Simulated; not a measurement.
Input of a run:

The input input.yaml:

```yaml
crystal:
  lattice:
    - [1.77062086, 1.0222684302, 7.1080330971]
    - [-1.77062086, 1.0222684302, 7.1080330971]
    - [0.0, -2.0445368603, 7.1080330971]
  atoms:
    - { symbol: Au, position: [0.0, 0.0, 0.0] }
    - { symbol: Cr, position: [0.5, 0.5, 0.5], spin: 3.0 }
    - { symbol: S, position: [0.10768154, 0.10768154, 0.10768154] }
    - { symbol: S, position: [0.89231846, 0.89231846, 0.89231846] }
hamiltonian:
  xc: rpbe
  pseudopotentials: { kind: paw }
magnetization:
  spin_polarized: true
kpoints:
  mp_grid: { grid: [9, 9, 9] }
  band_path:
    path:
      - [[0.0, 0.0, 0.0], [0.5, 0.0, 0.0], [0.5, 0.1804558884, -0.1804558884]]
      - [[0.8195441116, 0.5, 0.1804558884], [0.5, 0.5, 0.5], [0.0, 0.0, 0.0], [0.3402279442, 0.0, -0.3402279442]]
      - [[0.6597720558, 0.3402279442, 0.0], [0.5, 0.5, 0.0], [0.6597720558, 0.6597720558, 0.1804558884], [0.5, 0.5, 0.5]]
      - [[0.5, 0.0, 0.0], [0.8195441116, 0.3402279442, 0.3402279442]]
    npoints: 14
scf:
  occupations: { method: fermi_dirac, width: 0.05 }
  n_extra_bands: 10
output:
  forces: true
  stress: true
  eigenvalues: true
  fatbands: true
```

Potentials or basis: built-in PAW.

Command:

```sh
$ dft run input.yaml --threads 2 --pin off --max-ram 5632MiB --backend cpu --events-out ev --progress --plain --runs-dir out
```

(1) What does it give for the band gap along the path?

(2) Predict the absolute moment.

(3) What does it give for the net moment?

Answers

(1) 0.75 eV, indirect (least direct gap 1.31 eV).

(2) 3.30 μB per cell.

(3) 3.00 μB per cell.

Caveat: spin-orbit coupling is left out, which moves the levels of the heavy elements; a cell with one magnetic atom can't hold antiferromagnetic order, which such compounds often take.

Cost: the RPBE band structure behind this (4 atoms in its input) took 13 s (wall time) on 2 threads of Intel Xeon 6975P-C (Granite Rapids), with a peak memory of 0.67 GiB. The host was shared with other jobs. The program was a development build.
